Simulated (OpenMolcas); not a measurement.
# Co³⁺ among point charges: CASSCF and CASPT2 levels and susceptibility

How does a field of 6 point charges split the states of Co³⁺, and what χT follows?

The numbers are computed with OpenMolcas 26.06 (state-averaged CASSCF and CASPT2, spin-orbit coupling by RASSI with atomic mean-field integrals), except any that are marked as measured or tabulated.

**1. What is computed**

- Species: Co³⁺ (cobalt, Z = 27, 24 electrons)
- Basis: ANO-RCC-VDZP [5s4p2d1f], 34 functions
- Scalar Hamiltonian: DKH2, point nucleus
- Inactive shells: 1s 2s 2p 3s 3p
- Active space: 6 electrons in 5 orbitals (3d)
- Some configurations of this space: 3d⁶
- Orbitals: optimised for each spin and parity, averaged over all roots

The outer shells:

3d6
```
3d [↑↓][↑ ][↑ ][↑ ][↑ ]
```

The ion sits among 6 point charges of -2.2 e arranged as an octahedron (Oh), 1.92 Å from the ion.

The work runs as a chain of OpenMolcas steps in one folder; each step below is one input file. Labels, J, g values, rates, χT and fits are worked out afterwards by a script from the matrices that RASSI stores. The input lists half of the charges; inversion (Group=XYZ) makes the rest.

**2. GATEWAY and SEWARD: basis and integrals**

File a.inp:

```
&GATEWAY
Coord
1

Co 0.0 0.0 0.0
Basis=ANO-RCC-VDZP
Group=XYZ
NoMove
AngMom=0.0 0.0 0.0
AMFI
XField
3 Angstrom 0
1.920000 0.000000 0.000000 -2.200000
0.000000 1.920000 0.000000 -2.200000
0.000000 0.000000 1.920000 -2.200000
&SEWARD
```

Command:

```
OMP_NUM_THREADS=1 MOLCAS_MEM=1689 MOLCAS_PROJECT=a pymolcas a.inp > a.log
```

The program printed:

```text
Basis set label: CO.ANO-RCC...5S4P2D1F.

      Electronic valence basis set:
      ------------------
      Associated Effective Charge  27.000000 au
      Associated Actual Charge     27.000000 au
      Nuclear Model: Point charge

      Shell  nPrim  nBasis  Cartesian Spherical Contaminant
         s      21       5        X
         p      15       4        X
         d      10       2                 X
         f       6       1                 X
                  Relativistic Douglas-Kroll-Hess integrals:
                    - DKH order of Hamiltonian: 2
                    - DKH order of Properties : 0
                  Atomic mean-field integrals
```

**3. CASSCF: quintets of even parity, 5 roots**

File a.inp:

```
&RASSCF
FileOrb=start.orb
Symmetry=1
Spin=5
nActEl=6 0 0
Inactive=3 6
Ras2=5 0
CIRoot=5 5 1
SDav=5
CIMx=300
Iter=120 100
PrWF=0.3
OrbListing=Nothing
MaxOrb=0
>>> COPY $Project.JobIph JOB001
```

start.orb holds the contracted functions of the basis, ordered by shell, or the orbitals of the step before.

The program printed, shortened:

```text
[...]
      Number of active orbitals                  5
[...]
      Spin quantum number                      2.0
[...]
      Active orbitals                            5   0
[...]
      Number of CSFs                             5
      Number of root(s) required                 5
[...]
      Convergence after  9 iterations
[...]
      Natural orbitals and occupation numbers for root  1
      sym 1:   1.000000   1.000000   1.000000   2.000000   1.000000
      Natural orbitals and occupation numbers for root  2
      sym 1:   1.000000   2.000000   1.000000   1.000000   1.000000
      Natural orbitals and occupation numbers for root  3
      sym 1:   2.000000   1.000000   1.000000   1.000000   1.000000
::    RASSCF root number  1 Total energy:  -1400.77286084
::    RASSCF root number  2 Total energy:  -1400.77286084
::    RASSCF root number  3 Total energy:  -1400.77286084
::    RASSCF root number  4 Total energy:  -1400.74977424
::    RASSCF root number  5 Total energy:  -1400.74977424
```

**4. Reference wave functions, triplets of even parity, 45 roots**

File a.inp:

```
&RASSCF
FileOrb=start.orb
Symmetry=1
Spin=3
nActEl=6 0 0
Inactive=3 6
Ras2=5 0
CIRoot=45 45 1
SDav=45
CIMx=300
Iter=120 100
PrWF=0.3
OrbListing=Nothing
MaxOrb=0
>>> COPY $Project.JobIph JOB002
```

The program printed, shortened:

```text
[...]
      Number of active orbitals                  5
[...]
      Spin quantum number                      1.0
[...]
      Active orbitals                            5   0
[...]
      Number of CSFs                            45
      Number of root(s) required                45
[...]
      Convergence after  7 iterations
[...]
      Natural orbitals and occupation numbers for root  1
      sym 1:   1.641128   1.291623   0.420368   1.832822   0.814058
      Natural orbitals and occupation numbers for root  2
      sym 1:   1.382170   1.552753   0.711900   1.833477   0.519700
      Natural orbitals and occupation numbers for root  3
      sym 1:   0.469450   1.832853   0.762989   1.595627   1.339081
::    RASSCF root number  1 Total energy:  -1400.66531442
::    RASSCF root number  2 Total energy:  -1400.66531442
::    RASSCF root number  3 Total energy:  -1400.66531442
[...]
::    RASSCF root number 27 Total energy:  -1400.60530095
::    RASSCF root number 28 Total energy:  -1400.60116148
::    RASSCF root number 29 Total energy:  -1400.60116148
::    RASSCF root number 30 Total energy:  -1400.60116148
```

**5. CASSCF: singlets of even parity, 50 roots**

File a.inp:

```
&RASSCF
FileOrb=start.orb
Symmetry=1
Spin=1
nActEl=6 0 0
Inactive=3 6
Ras2=5 0
CIRoot=50 50 1
SDav=50
CIMx=300
Iter=120 100
PrWF=0.3
OrbListing=Nothing
MaxOrb=0
>>> COPY $Project.JobIph JOB003
```

The program printed, shortened:

```text
[...]
      Number of active orbitals                  5
[...]
      Spin quantum number                      0.0
[...]
      Active orbitals                            5   0
[...]
      Number of CSFs                            50
      Number of root(s) required                50
[...]
      Convergence after  7 iterations
[...]
      Natural orbitals and occupation numbers for root  1
      sym 1:   0.144595   0.144595   1.903603   1.903603   1.903603
      Natural orbitals and occupation numbers for root  2
      sym 1:   0.200524   1.857757   0.927700   1.935435   1.078584
      Natural orbitals and occupation numbers for root  3
      sym 1:   0.771244   0.356937   1.934842   1.248193   1.688784
::    RASSCF root number  1 Total energy:  -1400.62335591
::    RASSCF root number  2 Total energy:  -1400.61095107
::    RASSCF root number  3 Total energy:  -1400.61095107
[...]
::    RASSCF root number 27 Total energy:  -1400.52238886
::    RASSCF root number 28 Total energy:  -1400.52238886
::    RASSCF root number 29 Total energy:  -1400.50165390
::    RASSCF root number 30 Total energy:  -1400.49692710
```

**6. RASSI: spin-orbit coupling between the states**

File a.inp:

```
&RASSI
NrOfJobIphs=3 5 45 50
1 2 3 4 5
1 2 3 4 5 6 7 8 9 10 11 12 13 14 15 16 17 18 19 20 21 22 23 24 25 26 27
28 29 30 31 32 33 34 35 36 37 38 39 40 41 42 43 44 45
1 2 3 4 5 6 7 8 9 10 11 12 13 14 15 16 17 18 19 20 21 22 23 24 25 26 27
28 29 30 31 32 33 34 35 36 37 38 39 40 41 42 43 44 45 46 47 48 49 50
IphNames
JOB001
JOB002
JOB003
EJob
SpinOrbit
DIPRint=1.0
SOCoupling=1000.0
Subsets=2
Property=9
'ANGMOM' 1 'ANGMOM' 2 'ANGMOM' 3 'MLTPL  1' 1 'MLTPL  1' 2 'MLTPL  1' 3
'AMFI' 1 'AMFI' 2 'AMFI' 3
SOProperty=3
'ANGMOM' 1 'ANGMOM' 2 'ANGMOM' 3
```

Command:

```
OMP_NUM_THREADS=1 MOLCAS_MEM=1689 MOLCAS_PROJECT=a pymolcas a.inp > a.log
```

The program printed, shortened:

```text
SPIN-FREE ENERGIES:
  (Shifted by EMIN (a.u.) =      -1400.7728608444)
 SF State       Relative EMIN(au)   Rel lowest level(eV)    D:o, cm**(-1)      L_eff
     1             0.0000000000        0.0000000000              0.0000         2.0
     2             0.0000000000        0.0000000000              0.0000         2.0
     3             0.0000000000        0.0000000000              0.0000         2.0
     4             0.0230866061        0.6282185569           5066.9244         2.0
     5             0.0230866061        0.6282185569           5066.9244         2.0
     6             0.1075464264        2.9264873473          23603.7123         4.4
     7             0.1075464264        2.9264873473          23603.7123         4.4
     8             0.1075464264        2.9264873473          23603.7123         4.4
     9             0.1155818815        3.1451432218          25367.2908         4.8
    10             0.1155818815        3.1451432218          25367.2908         4.8
[...]
Eigenvalues of complex Hamiltonian:
   -----------------------------------
  (Shifted by EMIN (a.u.) =      -1400.7728608444)
 SO State       Relative EMIN(au)   Rel lowest level(eV)    D:o, cm**(-1)     J-value
     1            -0.0023769732        0.0000000000              0.0000         3.0
     2            -0.0023769732        0.0000000000              0.0000         3.0
     3            -0.0023769732        0.0000000000              0.0000         3.1
     4            -0.0011761706        0.0326755045            263.5457         2.6
     5            -0.0011761706        0.0326755045            263.5457         2.9
     6            -0.0010301670        0.0366484640            295.5898         2.3
     7            -0.0010301670        0.0366484640            295.5898         2.9
     8            -0.0010301670        0.0366484640            295.5898         2.9
     9             0.0005468114        0.0795602317            641.6965         2.3
    10             0.0009272471        0.0899124149            725.1925         2.0
    11             0.0009272471        0.0899124149            725.1925         2.2
[...]
```

Time for these steps: 25 s (1 thread of AMD EPYC 9R14 (Zen 4), shared host).

Spin-free states, with their symmetry labels:

| state | degeneracy | E (cm-1) | free-ion L (%) |
| --- | --- | --- | --- |
| 5T2 | 3 | 0 | D (100) |
| 5E | 2 | 5067 | D (100) |
| 3T1 | 3 | 23604 | H (72) |
| 3T2 | 3 | 25367 | H (86) |
| 3T1 | 3 | 26982 | H (66) |
| 3E | 2 | 28649 | H (89) |
| 3T1 | 3 | 30069 | P (66) |
| 3T2 | 3 | 30741 | G (58) |
| 3A2 | 1 | 32730 | F (100) |
| 1A1 | 1 | 32813 | I (53) |
| 3T1 | 3 | 32955 | F (42) |
| 3T2 | 3 | 33175 | F (56) |
| 3E | 2 | 34840 | G (87) |
| 1T1 | 3 | 35535 | I (70) |
| 3A1 | 1 | 36775 | G (100) |
| 3T1 | 3 | 37684 | G (60) |
| 1T2 | 3 | 38203 | I (97) |
| 1E | 2 | 40243 | G (64) |
| 1A1 | 1 | 41067 | I (45) |
| 1A2 | 1 | 41786 | I (99) |
| 1T2 | 3 | 41942 | I (83) |
| 1T1 | 3 | 42343 | G (70) |
| 3T2 | 3 | 42833 | D (97) |
| 1E | 2 | 44351 | I (62) |

With spin-orbit coupling:

```csv
E (cm-1),Degeneracy,Label,2S+1
0.0,3,T2,5
263.5,2,E,5
295.6,3,T1,5
641.7,1,A1,5
725.2,3,T1,5
779.8,3,T2,5
5558,1,A2,5
5578,3,T2,5
5598,2,E,5
5622,3,T1,5
5645,1,A1,5
23790,2,E,3
23839,3,T2,3
24239,1,A1,3
24294,3,T1,3
25643,1,A2,3
25748,3,T2,3
25845,3,T1,3
25962,2,E,3
27341,3,T1,3
27344,2,E,3
27404,3,T2,3
27461,1,A1,3
29008,3,T1,3
```

The table of states holds 24 of 43 computed; the rest, higher up, is left out.

Powder χT (cm³ K/mol): 3.26 at 2 K, 3.29 at 5 K, 3.33 at 10 K, 3.42 at 20 K, 3.68 at 50 K, 4.05 at 100 K, 4.26 at 150 K, 4.35 at 200 K, 4.38 at 250 K, 4.37 at 300 K.

[end of part 1 of 2]
